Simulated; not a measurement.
# C2H4ClFOSi: single points with varied inputs, part 2 of 2

Gaussian basis; the settings change from run to run. The steps go on from the part before.

## (7) B97/def2-mTZVP

Options: charge +1, multiplicity 2, relativity set to none.

in.yaml

```yaml
crystal:
  periodic: [false, false, false]
  atoms:
    - {symbol: O, position_ang: [0.938592, -1.612297, 1.284293]}
    - {symbol: C, position_ang: [1.028663, -1.195674, 0.162322]}
    - {symbol: C, position_ang: [-0.092572, -0.491871, -0.542630]}
    - {symbol: F, position_ang: [0.280850, -0.191332, -1.840395]}
    - {symbol: Si, position_ang: [-0.565718, 1.104066, 0.396722]}
    - {symbol: Cl, position_ang: [-2.062976, 2.027728, -0.645177]}
    - {symbol: H, position_ang: [1.961872, -1.276948, -0.434127]}
    - {symbol: H, position_ang: [-0.966077, -1.154876, -0.569075]}
    - {symbol: H, position_ang: [-1.049116, 0.738475, 1.743432]}
    - {symbol: H, position_ang: [0.609382, 2.001527, 0.447535]}
basis:
  gaussian: {orbitals: def2-mTZVP}
total_charge: 1
magnetization: {spin_polarized: true, initial_magnetization: 1}
hamiltonian: {xc: {name: B97}, pseudopotentials: {relativity: none}}
output: {forces: true}
```

Started as:

```console
$ dft run in.yaml --threads 4 --pin off --events-out ev --progress --plain --max-ram 10444MiB
```

Standard output, shortened:

```text
Functional definition: B97
  name "B97"
  cite "Becke, J. Chem. Phys. 107, 8554 (1997) doi:10.1063/1.475007"
[...]
      + integral(e_c_pw_opposite_spin*poly(b97_u_opposite, cos0, cos1, cos2))
1221 factors; integrals over basis functions are off by at most 1.0e-3 eV
[...]
mean field -27291.61901556 eV, -1002.9484998981 hartree, gradient 1.1e-5 eV, S^2 0.757256; 3 other end points of the search recorded, 0 dependent functions left out
[...]
reference -27291.61904049 eV, -1002.9485008144 hartree; 32, 31 occupied and 105, 106 virtual orbitals, 1221 factors
Total energy: -27291.61904049 eV, -1002.9485008144 hartree
Atom 0 at     0.938592    -1.612297     1.284293 Å, force     0.137936    -0.084378    -0.271399 eV/Å
Atom 1 at     1.028663    -1.195674     0.162322 Å, force     0.601060    -0.201434     0.897692 eV/Å
Atom 2 at    -0.092572    -0.491871    -0.542630 Å, force    -0.540761    -0.227405    -2.049439 eV/Å
Atom 3 at     0.280850    -0.191332    -1.840395 Å, force    -0.151304    -0.275550     0.822060 eV/Å
Atom 4 at    -0.565718     1.104066     0.396722 Å, force    -0.018230     1.894252     0.833759 eV/Å
Atom 5 at    -2.062976     2.027728    -0.645177 Å, force    -0.003342    -0.261168    -0.084890 eV/Å
Atom 6 at     1.961872    -1.276948    -0.434127 Å, force     0.076457    -0.096809     0.026893 eV/Å
Atom 7 at    -0.966077    -1.154876    -0.569075 Å, force    -0.095891    -0.122926    -0.029609 eV/Å
Atom 8 at    -1.049116     0.738475     1.743432 Å, force    -0.007074    -0.400664    -0.039425 eV/Å
Atom 9 at     0.609382     2.001527     0.447535 Å, force     0.001149    -0.223918    -0.105642 eV/Å
Dipole moment:     0.555437    -0.607822     0.305287 e Å
```

Run time: 12 s. Hardware: 4 threads of AMD EPYC 7B13, shared host; peak memory 0.55 GiB.

Largest force 2.132 eV/Å, ⟨S²⟩ 0.757.

## (8) LC-wPBE/def2-SVP

Set apart from the defaults: multiplicity 3, atoms shaken by 0.15 Å, a grid of angular degree 47, high accuracy.

in.yaml

```yaml
crystal:
  periodic: [false, false, false]
  atoms:
    - {symbol: O, position_ang: [1.081457, -1.542282, 1.176970]}
    - {symbol: C, position_ang: [0.716755, -1.239281, 0.163263]}
    - {symbol: C, position_ang: [0.028721, -0.742211, -0.563731]}
    - {symbol: F, position_ang: [0.366369, -0.179450, -2.160538]}
    - {symbol: Si, position_ang: [-0.479490, 0.932289, 0.319061]}
    - {symbol: Cl, position_ang: [-1.862999, 1.940548, -0.923562]}
    - {symbol: H, position_ang: [1.924121, -1.450258, -0.459977]}
    - {symbol: H, position_ang: [-0.893675, -1.231290, -0.385676]}
    - {symbol: H, position_ang: [-1.310098, 0.643857, 1.619030]}
    - {symbol: H, position_ang: [0.413551, 1.777120, 0.575002]}
basis:
  gaussian: {orbitals: def2-SVP, final_grid: {core_spheres: 20, valence_spheres: 16, degree: 47}}
magnetization: {spin_polarized: true, initial_magnetization: 2}
hamiltonian: {xc: {name: LC-wPBE}}
accuracy: high
```

Launched as before.

Standard output, shortened:

```text
Functional definition: LC-wPBE
  name "LC-wPBE"
  cite "Vydrov & Scuseria, J. Chem. Phys. 125, 234109 (2006) doi:10.1063/1.2409292"
  cite "Heyd & Scuseria, J. Chem. Phys. 120, 7274 (2004) doi:10.1063/1.1668634"
  cite "Ernzerhof & Perdew, J. Chem. Phys. 109, 3313 (1998) doi:10.1063/1.476928"
  cite "Perdew, Burke & Ernzerhof, Phys. Rev. Lett. 77, 3865 (1996) doi:10.1103/PhysRevLett.77.3865"
  parent pbe
[...]
2485 factors; integrals over basis functions are off by at most 7.1e-9 eV
612 factors; integrals over basis functions are off by at most 2.1e-9 eV
[...]
mean field -27271.45683175 eV, -1002.2075533094 hartree, gradient 6.5e-8 eV, S^2 2.016013; 0 other end points of the search recorded, 0 dependent functions left out
reference -27271.45683175 eV, -1002.2075533094 hartree; 33, 31 occupied and 79, 81 virtual orbitals, 2485 factors
Total energy: -27271.45683175 eV, -1002.2075533094 hartree
```

Run time: 6 s. Hardware: 4 threads of AMD EPYC 7B13, shared host; peak memory 0.53 GiB.

⟨S²⟩ 2.016.

## (9) r2SCAN0/x2c-TZVPPall

Options: charge +1, multiplicity 2, D3(BJ) with three-body dispersion, relativity set to none.

in.yaml

```yaml
crystal:
  periodic: [false, false, false]
  atoms:
    - {symbol: O, position_ang: [0.938592, -1.612297, 1.284293]}
    - {symbol: C, position_ang: [1.028663, -1.195674, 0.162322]}
    - {symbol: C, position_ang: [-0.092572, -0.491871, -0.542630]}
    - {symbol: F, position_ang: [0.280850, -0.191332, -1.840395]}
    - {symbol: Si, position_ang: [-0.565718, 1.104066, 0.396722]}
    - {symbol: Cl, position_ang: [-2.062976, 2.027728, -0.645177]}
    - {symbol: H, position_ang: [1.961872, -1.276948, -0.434127]}
    - {symbol: H, position_ang: [-0.966077, -1.154876, -0.569075]}
    - {symbol: H, position_ang: [-1.049116, 0.738475, 1.743432]}
    - {symbol: H, position_ang: [0.609382, 2.001527, 0.447535]}
basis:
  gaussian: {orbitals: x2c-TZVPPall}
total_charge: 1
magnetization: {spin_polarized: true, initial_magnetization: 1}
hamiltonian: {xc: {name: r2SCAN0}, dispersion: d3bjatm, pseudopotentials: {relativity: none}}
output: {forces: true}
```

Same command.

Standard output, shortened:

```text
Functional definition: r2SCAN0
  name "r2SCAN0"
  cite "Bursch, Neugebauer, Ehlert & Grimme, J. Chem. Phys. 156, 134105 (2022) doi:10.1063/5.0086040"
  cite "Furness, Kaplan, Ning, Perdew & Sun, J. Phys. Chem. Lett. 11, 8208 (2020) doi:10.1021/acs.jpclett.0c02405"
  cite "Furness, Kaplan, Ning, Perdew & Sun, J. Phys. Chem. Lett. 11, 9248 (2020) doi:10.1021/acs.jpclett.0c03077"
  parent r2scan
[...]
1509 factors; their error is unknown
[...]
mean field -27281.92315047 eV, -1002.5921834282 hartree, gradient 2.1e-5 eV, S^2 0.764934; 3 other end points of the search recorded, 0 dependent functions left out
[...]
reference -27281.92316036 eV, -1002.5921837916 hartree; 32, 31 occupied and 232, 233 virtual orbitals, 1509 factors
WARN: the results are in doubt because the basis set is contracted for relativity, which is off
Total energy: -27282.00405436 eV, -1002.5951565913 hartree
Atom 0 at     0.938592    -1.612297     1.284293 Å, force     0.265731     0.246830    -1.140948 eV/Å
Atom 1 at     1.028663    -1.195674     0.162322 Å, force    -0.000738    -0.186617     1.132749 eV/Å
Atom 2 at    -0.092572    -0.491871    -0.542630 Å, force    -0.109633    -0.290545    -2.162486 eV/Å
Atom 3 at     0.280850    -0.191332    -1.840395 Å, force    -0.273087    -0.420304     1.532668 eV/Å
Atom 4 at    -0.565718     1.104066     0.396722 Å, force    -0.600465     2.150149     0.401244 eV/Å
Atom 5 at    -2.062976     2.027728    -0.645177 Å, force     0.615410    -0.664033     0.265878 eV/Å
Atom 6 at     1.961872    -1.276948    -0.434127 Å, force    -0.007231    -0.075216     0.190084 eV/Å
Atom 7 at    -0.966077    -1.154876    -0.569075 Å, force     0.058277     0.000481     0.030492 eV/Å
Atom 8 at    -1.049116     0.738475     1.743432 Å, force     0.104191    -0.414218    -0.153953 eV/Å
Atom 9 at     0.609382     2.001527     0.447535 Å, force    -0.052455    -0.346526    -0.095727 eV/Å
Dipole moment:     0.726937    -0.820287     0.349424 e Å
In doubt: the basis set is contracted for relativity, which is off
```

It took 18 s on 4 threads of AMD EPYC 7B13, shared host; peak memory 1.2 GiB.

Largest force 2.268 eV/Å, ⟨S²⟩ 0.765. The log holds a warning on this run.

## (10) BHLYP/aug-cc-pVTZ

Set apart from the defaults: a grid of angular degree 23, a point charge of 2.00 e beside it, D4 dispersion, the search for lower states set to full.

in.yaml: that of step 9 with these lines changed.

```diff
@@ -14,6 +14,4 @@
 basis:
-  gaussian: {orbitals: x2c-TZVPPall}
-total_charge: 1
-magnetization: {spin_polarized: true, initial_magnetization: 1}
-hamiltonian: {xc: {name: r2SCAN0}, dispersion: d3bjatm, pseudopotentials: {relativity: none}}
-output: {forces: true}
+  gaussian: {orbitals: aug-cc-pVTZ, final_grid: {core_spheres: 8, valence_spheres: 7, degree: 23}, point_charges: [{charge: 2.00, position_ang: [5.120, 0.835, 0.479]}]}
+hamiltonian: {xc: {name: BHLYP}, dispersion: d4}
+scf: {lower_state_search: full}
```

Launched as before.

Standard output:

```text
Functional definition: BHLYP
  name "BHLYP"
  cite "Becke, J. Chem. Phys. 98, 1372 (1993) doi:10.1063/1.464304"
  cite "Becke, Phys. Rev. A 38, 3098 (1988) doi:10.1103/PhysRevA.38.3098"
  cite "Lee, Yang & Parr, Phys. Rev. B 37, 785 (1988) doi:10.1103/PhysRevB.37.785"
  parameter a = 0.5
  exchange = (1 - a)*b88_x + a*exact_x
  correlation = lyp_c
1945 factors; their error is unknown
mean field evaluation 1: about -27300.5836 eV, gradient 4.3e1 eV
mean field evaluation 2: about -27270.9077 eV, gradient 1.0e2 eV
mean field evaluation 4: about -27303.8814 eV, gradient 1.1e1 eV
mean field evaluation 8: about -27304.2194 eV, gradient 3.2e-1 eV
mean field evaluation 16: about -27304.3714 eV, gradient 2.1e-3 eV
mean field -27304.37137488 eV, -1003.4171404591 hartree, gradient 4.0e-5 eV, S^2 0.000000; 0 other end points of the search recorded, 0 dependent functions left out
reference -27304.37163557 eV, -1003.4171500392 hartree; 32, 32 occupied and 344, 344 virtual orbitals, 1945 factors
Total energy: -27304.67253164 eV, -1003.4282077662 hartree
```

It took 6 s on 4 threads of AMD EPYC 7B13, shared host; peak memory 1.2 GiB.

## (11) The runs in one table

```
               level  charge  multiplicity               geometry  functions  energy (eV)   time
   wB97X-V/def2-TZVP       0             1                relaxed        222   -27302.261    6 s
 B2GP-PLYP/6-31++G**       0             1                relaxed        146   -27285.572  3.2 s
CAM-B3LYP/def2-mTZVP       0             3                relaxed        137   -27301.338   21 s
  PBE-QIDH/6-31++G**       0             1                 scaled        146   -27279.825    7 s
      revPBE0/STO-3G       0             1                relaxed         42   -26978.523  0.6 s
      B97/def2-mTZVP       1             2                relaxed        137   -27291.619   12 s
    LC-wPBE/def2-SVP       0             3                 shaken        112   -27271.457    6 s
r2SCAN0/x2c-TZVPPall       1             2                relaxed        264   -27282.004   18 s
   BHLYP/aug-cc-pVTZ       0             1  relaxed, point charge        376   -27304.673    6 s
```

## (12) Results

What follows sums up all 2 parts.

| quantity | value |
| --- | --- |
| runs | 9 |
| quickest | revPBE0/STO-3G, 0.6 s |
| slowest | CAM-B3LYP/def2-mTZVP, 21 s |
| spread of total energies, same state and geometry | 323.7 eV |
| dipole, same state and geometry | 0.32 to 1.67 D |

In words: Run time spans a factor of 35, from revPBE0/STO-3G to CAM-B3LYP/def2-mTZVP. The jobs differ in tasks and options as well as level. Total energies at one charge and spin differ by 324 eV between levels, so only differences within one level mean anything. At the PBE0-D4/def2-TZVP geometry and in the same state, runs without warnings or point charges leave forces up to 5.16 eV/Å (revPBE0/STO-3G).
